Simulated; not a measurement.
# AsH+ (doublet): trial inputs and their diagnosis at distance As1–H2 = 1.658 Å

2 inputs are run for AsH+ (doublet) as typed; the log has to tell whether the result can be used and what must change.

Method: the settings change from run to run; program: unnamed code, Gaussian basis.

16 further runs of the same task are left out: 13 that didn't finish, 3 set aside as unsound or not needed.

### Step 1. What is computed

The geometry derives from a PBE0/def2-TZVP stationary point (not a proven minimum). One bond is set to the value named and the two fragments are kept rigid. No spin-orbit coupling is included. 

2 atoms, charge 1, spin multiplicity 2.

Atoms are counted from 1 here; the program's logs count them from 0.

Bond lengths: As1–H2 1.658 Å.

### Step 2. Input 1

The input, in.yaml:

```yaml
crystal:
  periodic: [false, false, false]
  atoms:
    - {symbol: As, position_ang: [0.000000, 0.000000, 0.000000]}
    - {symbol: H, position_ang: [0.000000, 0.000000, 1.658000]}
basis:
  gaussian: {orbitals: def2-SVPD}
total_charge: 1
magnetization: {spin_polarized: false, initial_magnetization: 1}
correlation: {active_space: {window: {electrons: 3, orbitals: 2}, fixed_orbitals: true, states: [{multiplicity: 2, weights: [1, 1, 1, 1]}]}}
```

Started as:

```console
$ dft run in.yaml --threads 1 --pin off --events-out ev --progress --plain --max-ram 2393MiB
```

The log of the run:

```text
Functional definition: HF
  name "HF"
  cite "Fock, Z. Phys. 61, 126 (1930) doi:10.1007/BF01340294"
  parent pbe
  exchange = exact_x
  correlation = 0
700 factors; integrals over basis functions are off by at most 1.8e-7 eV
mean field evaluation 1: about -60793.7611 eV, gradient 7.5e0 eV
mean field evaluation 2: about -60793.7621 eV, gradient 7.5e0 eV
mean field evaluation 4: about -60793.9487 eV, gradient 6.6e-1 eV
mean field evaluation 8: about -60793.9501 eV, gradient 1.8e-4 eV
mean field evaluation 16: about -60793.9501 eV, gradient 2.4e-4 eV
mean field -60793.95013435 eV, -2234.1364598179 hartree, gradient 2.1e-6 eV, S^2 0.750000; 2 other end points of the search recorded, 0 dependent functions left out
reference -60793.95013435 eV, -2234.1364598179 hartree; 17, 16 occupied and 29, 30 virtual orbitals, 700 factors
Error: 4 states are sought, and the space of determinants holds 2 states of this symmetry and spin
```

Wall time 0.48 s (1 thread of Arm Neoverse V2, shared host).

What is wrong: The run stopped with an error. It says: «4 states are sought, and the space of determinants holds 2 states of this symmetry and spin». Cure: ask for fewer states or enlarge the space.

### Step 3. Input 2

The input, in.yaml:

```yaml
crystal:
  periodic: [false, false, false]
  atoms:
    - {symbol: As, position_ang: [0.000000, 0.000000, 0.000000]}
    - {symbol: H, position_ang: [0.000000, 0.000000, 1.658000]}
basis:
  gaussian: {orbitals: def2-TZVP}
total_charge: 1
magnetization: {spin_polarized: false, initial_magnetization: 1}
correlation: {method: fic_mrcisd_q, electrons: outside_noble_gas, active_space: {window: {electrons: 3, orbitals: 3}, states: [{multiplicity: 2, weights: []}]}}
```

The command is unchanged.

The log of the run:

```text
Error: set 0 has no weights, but each of its states needs one positive weight
```

Run time: 0.03 s. Hardware: 1 thread of Arm Neoverse V2, shared host.

Diagnosis: The run was refused. The list of states asked for (weights, spin or count) can't be met. Fix: mend what the message names.

### Step 4. Summary

```tsv
input	level	ended	cause	time
1	CASCI(3,2)/def2-SVPD	stopped by an error	4 states are sought, and the space of determinants holds 2 states of this symmetry and spin	0.48 s
2	MRCISD+Q(3,3)/def2-TZVP	refused	the list of states asked for (weights, spin or count) can't be met	0.03 s
```

1 stopped by an error, 1 refused.
